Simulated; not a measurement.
# CH₆FNOSn: single points with varied inputs, part 2 of 2

Gaussian basis; the settings change from run to run. Earlier steps stand in the parts before.

### Step 7. BLYP/def2-TZVP

This run has charge -1, multiplicity 2, a grid of angular degree 11.

in.yaml reads:

```yaml
crystal:
  periodic: [false, false, false]
  atoms:
    - {symbol: C, position_ang: [-1.083937, -0.668735, -1.272317]}
    - {symbol: O, position_ang: [-0.874122, -1.051141, 0.067397]}
    - {symbol: Sn, position_ang: [0.112888, 0.097237, 1.297405]}
    - {symbol: N, position_ang: [1.909667, 0.644898, 0.595708]}
    - {symbol: F, position_ang: [-0.815337, 1.778433, 1.357845]}
    - {symbol: H, position_ang: [-1.814692, 0.143843, -1.354519]}
    - {symbol: H, position_ang: [-1.472444, -1.534325, -1.815428]}
    - {symbol: H, position_ang: [-0.159285, -0.347544, -1.770665]}
    - {symbol: H, position_ang: [0.051850, -0.638438, 2.816000]}
    - {symbol: H, position_ang: [2.335771, -0.025042, -0.031465]}
    - {symbol: H, position_ang: [1.875042, 1.543614, 0.130639]}
basis:
  gaussian: {orbitals: def2-TZVP, final_grid: {core_spheres: 5, valence_spheres: 4, degree: 11}}
total_charge: -1
magnetization: {spin_polarized: true, initial_magnetization: 1}
hamiltonian: {xc: {name: BLYP}}
```

Started as:

```bash
> dft run in.yaml --threads 4 --pin off --events-out ev --progress --plain --max-ram 10444MiB
```

Output:

```text
Functional definition: BLYP
  name "BLYP"
  cite "Becke, Phys. Rev. A 38, 3098 (1988) doi:10.1103/PhysRevA.38.3098"
  cite "Lee, Yang & Parr, Phys. Rev. B 37, 785 (1988) doi:10.1103/PhysRevB.37.785"
  parameter beta = 0.0042
  parameter a = 0.04918
  parameter b = 0.132
  parameter c = 0.2533
  parameter d = 0.349
  exchange = b88_x(beta = beta)
  correlation = lyp_c(a = a, b = b, c = c, d = d)
1294 factors; their error is unknown
mean field evaluation 1: about -13207.6742 eV, gradient 5.7e1 eV
mean field evaluation 2: about -13142.2421 eV, gradient 1.2e2 eV
mean field evaluation 4: about -13219.6117 eV, gradient 1.7e1 eV
mean field evaluation 8: about -13220.6086 eV, gradient 5.1e-1 eV
mean field evaluation 16: about -13220.5072 eV, gradient 2.3e-2 eV
mean field evaluation 32: about -13219.9628 eV, gradient 2.2e0 eV
mean field -13220.50716336 eV, -485.8446770718 hartree, gradient 5.7e-5 eV, S^2 0.751072; 3 other end points of the search recorded, 0 dependent functions left out
reference -13220.50764323 eV, -485.8446947068 hartree; 30, 29 occupied and 180, 181 virtual orbitals, 1294 factors
Total energy: -13220.50764323 eV, -485.8446947068 hartree
```

It took 1.8 s on 4 threads of Intel Xeon 6975P-C, shared host.

⟨S²⟩ 0.751.

### Step 8. r2SCAN50/def2-TZVP

This run has charge +1, multiplicity 2, restricted open-shell orbitals, coordinates scaled by 0.96, a grid of angular degree 47.

in.yaml reads:

```yaml
crystal:
  periodic: [false, false, false]
  atoms:
    - {symbol: C, position_ang: [-1.040580, -0.641985, -1.221424]}
    - {symbol: O, position_ang: [-0.839157, -1.009095, 0.064701]}
    - {symbol: Sn, position_ang: [0.108373, 0.093347, 1.245509]}
    - {symbol: N, position_ang: [1.833280, 0.619102, 0.571879]}
    - {symbol: F, position_ang: [-0.782724, 1.707296, 1.303531]}
    - {symbol: H, position_ang: [-1.742105, 0.138090, -1.300338]}
    - {symbol: H, position_ang: [-1.413546, -1.472952, -1.742810]}
    - {symbol: H, position_ang: [-0.152913, -0.333642, -1.699839]}
    - {symbol: H, position_ang: [0.049776, -0.612900, 2.703360]}
    - {symbol: H, position_ang: [2.242340, -0.024041, -0.030207]}
    - {symbol: H, position_ang: [1.800040, 1.481869, 0.125413]}
basis:
  gaussian: {orbitals: def2-TZVP, final_grid: {core_spheres: 20, valence_spheres: 16, degree: 47}}
total_charge: 1
magnetization: {spin_polarized: false, initial_magnetization: 1}
hamiltonian: {xc: {name: r2SCAN50}}
output: {forces: true}
```

Launched as before.

Output (excerpt; [...] marks lines left out):

```text
Functional definition: r2SCAN50
  name "r2SCAN50"
  cite "Bursch, Neugebauer, Ehlert & Grimme, J. Chem. Phys. 156, 134105 (2022) doi:10.1063/5.0086040"
  cite "Furness, Kaplan, Ning, Perdew & Sun, J. Phys. Chem. Lett. 11, 8208 (2020) doi:10.1021/acs.jpclett.0c02405"
  cite "Furness, Kaplan, Ning, Perdew & Sun, J. Phys. Chem. Lett. 11, 9248 (2020) doi:10.1021/acs.jpclett.0c03077"
  parent r2scan
[...]
1490 factors; their error is unknown
[...]
mean field -13208.88004512 eV, -485.4173883578 hartree, gradient 1.9e-5 eV, S^2 0.750000; 4 other end points of the search recorded, 0 dependent functions left out
[...]
reference -13208.88005319 eV, -485.4173886543 hartree; 29, 28 occupied and 181, 182 virtual orbitals, 1490 factors
Total energy: -13208.88005319 eV, -485.4173886543 hartree
Atom 0 at    -1.040580    -0.641985    -1.221424 Å, force    -0.430045     0.242278    -1.177592 eV/Å
Atom 1 at    -0.839157    -1.009095     0.064701 Å, force     0.847877    -0.638419     1.400126 eV/Å
Atom 2 at     0.108373     0.093347     1.245509 Å, force    -4.144373    -1.640553     3.429413 eV/Å
Atom 3 at     1.833280     0.619102     0.571879 Å, force     1.071500     0.354356    -0.772195 eV/Å
Atom 4 at    -0.782724     1.707296     1.303531 Å, force     0.108694     0.836771    -0.354224 eV/Å
Atom 5 at    -1.742105     0.138090    -1.300338 Å, force    -0.885821     0.956640    -0.120432 eV/Å
Atom 6 at    -1.413546    -1.472952    -1.742810 Å, force    -0.460009    -1.023561    -0.734830 eV/Å
Atom 7 at    -0.152913    -0.333642    -1.699839 Å, force     1.029648     0.267408    -0.770010 eV/Å
Atom 8 at     0.049776    -0.612900     2.703360 Å, force     0.308296    -0.314095     0.764633 eV/Å
Atom 9 at     2.242340    -0.024041    -0.030207 Å, force     1.842758    -1.436756    -1.013144 eV/Å
Atom 10 at     1.800040     1.481869     0.125413 Å, force     0.711474     2.395931    -0.651746 eV/Å
Dipole moment:     1.412566    -0.005160    -0.492268 e Å
```

It took 22 s on 4 threads of Intel Xeon 6975P-C, shared host; peak memory 1.3 GiB.

Largest force 5.624 eV/Å.

### Step 9. B97/x2c-TZVPPall

Set apart from the defaults: charge +1, multiplicity 2, a point charge of -1.00 e beside it, the search for lower states set to light.

in.yaml reads:

```yaml
crystal:
  periodic: [false, false, false]
  atoms:
    - {symbol: C, position_ang: [-1.083937, -0.668735, -1.272317]}
    - {symbol: O, position_ang: [-0.874122, -1.051141, 0.067397]}
    - {symbol: Sn, position_ang: [0.112888, 0.097237, 1.297405]}
    - {symbol: N, position_ang: [1.909667, 0.644898, 0.595708]}
    - {symbol: F, position_ang: [-0.815337, 1.778433, 1.357845]}
    - {symbol: H, position_ang: [-1.814692, 0.143843, -1.354519]}
    - {symbol: H, position_ang: [-1.472444, -1.534325, -1.815428]}
    - {symbol: H, position_ang: [-0.159285, -0.347544, -1.770665]}
    - {symbol: H, position_ang: [0.051850, -0.638438, 2.816000]}
    - {symbol: H, position_ang: [2.335771, -0.025042, -0.031465]}
    - {symbol: H, position_ang: [1.875042, 1.543614, 0.130639]}
basis:
  gaussian: {orbitals: x2c-TZVPPall, point_charges: [{charge: -1.00, position_ang: [5.174, -0.408, 0.326]}]}
total_charge: 1
magnetization: {spin_polarized: true, initial_magnetization: 1}
hamiltonian: {xc: {name: B97}}
scf: {lower_state_search: light}
output: {forces: true}
```

Launched as before.

Output (excerpt; [...] marks lines left out):

```text
Functional definition: B97
  name "B97"
  cite "Becke, J. Chem. Phys. 107, 8554 (1997) doi:10.1063/1.475007"
[...]
      + integral(e_c_pw_opposite_spin*poly(b97_u_opposite, cos0, cos1, cos2))
1637 factors; their error is unknown
[...]
mean field -175461.24120236 eV, -6448.0816822860 hartree, gradient 9.2e-6 eV, S^2 0.764377; 3 other end points of the search recorded, 0 dependent functions left out
[...]
reference -175461.24122842 eV, -6448.0816832435 hartree; 43, 42 occupied and 225, 226 virtual orbitals, 1637 factors
Total energy: -175461.24122842 eV, -6448.0816832435 hartree
Relativity: scalar
Atom 0 at    -1.083937    -0.668735    -1.272317 Å, force    -0.437489     0.235140    -0.773929 eV/Å
Atom 1 at    -0.874122    -1.051141     0.067397 Å, force     0.448790     0.014036    -0.251860 eV/Å
Atom 2 at     0.112888     0.097237     1.297405 Å, force    -1.637169    -0.440963     2.441031 eV/Å
Atom 3 at     1.909667     0.644898     0.595708 Å, force     0.053486     0.124372    -1.161675 eV/Å
Atom 4 at    -0.815337     1.778433     1.357845 Å, force     0.257165    -0.061711    -0.249884 eV/Å
Atom 5 at    -1.814692     0.143843    -1.354519 Å, force     0.040558    -0.002309     0.097152 eV/Å
Atom 6 at    -1.472444    -1.534325    -1.815428 Å, force     0.096768    -0.091073     0.051653 eV/Å
Atom 7 at    -0.159285    -0.347544    -1.770665 Å, force    -0.078708    -0.202054    -0.030537 eV/Å
Atom 8 at     0.051850    -0.638438     2.816000 Å, force     0.116725     0.005123    -0.060910 eV/Å
Atom 9 at     2.335771    -0.025042    -0.031465 Å, force     1.494142    -0.415942    -0.004644 eV/Å
Atom 10 at     1.875042     1.543614     0.130639 Å, force     0.666222     0.643037    -0.006671 eV/Å
Dipole moment:     1.444495    -0.171494    -0.619074 e Å
```

Wall time 16 s (4 threads of Intel Xeon 6975P-C, shared host); peak memory 1.3 GiB.

Largest force 2.972 eV/Å, ⟨S²⟩ 0.764.

### Step 10. The runs in one table

| level | charge | multiplicity | geometry | functions | energy (eV) | time |
| --- | --- | --- | --- | --- | --- | --- |
| PBE0-DH/def2-mTZVP | 0 | 1 | relaxed | 135 | -13212.757 | 1.4 s |
| wB97M-V/x2c-TZVPPall | 0 | 1 | scaled, point charge | 268 | -175456.221 | 43 s |
| wB97M-V/def2-mTZVP | 0 | 1 | relaxed | 135 | -13219.822 | 2.7 s |
| SVWN5/def2-SVPD | 0 | 1 | relaxed | 166 | -13152.217 | 0.7 s |
| B97M-V/def2-mTZVP | 0 | 1 | shaken | 135 | -13211.543 | 2.5 s |
| BLYP/def2-TZVP | -1 | 2 | relaxed | 210 | -13220.508 | 1.8 s |
| r2SCAN50/def2-TZVP | 1 | 2 | scaled | 210 | -13208.880 | 22 s |
| B97/x2c-TZVPPall | 1 | 2 | relaxed, point charge | 268 | -175461.241 | 16 s |

### Step 11. Results

What follows sums up all 2 parts.

```
                                         quantity                       value
                                             runs                           8
                                         quickest      SVWN5/def2-SVPD, 0.7 s
                                          slowest  wB97M-V/x2c-TZVPPall, 43 s
spread of total energies, same state and geometry                     67.6 eV
```

In words: Run time spans a factor of 61, from SVWN5/def2-SVPD to wB97M-V/x2c-TZVPPall. The jobs differ in tasks and options as well as level. At the PBE0-D4/def2-TZVP geometry and in the same state, runs without warnings or point charges leave forces up to 0.81 eV/Å (SVWN5/def2-SVPD).
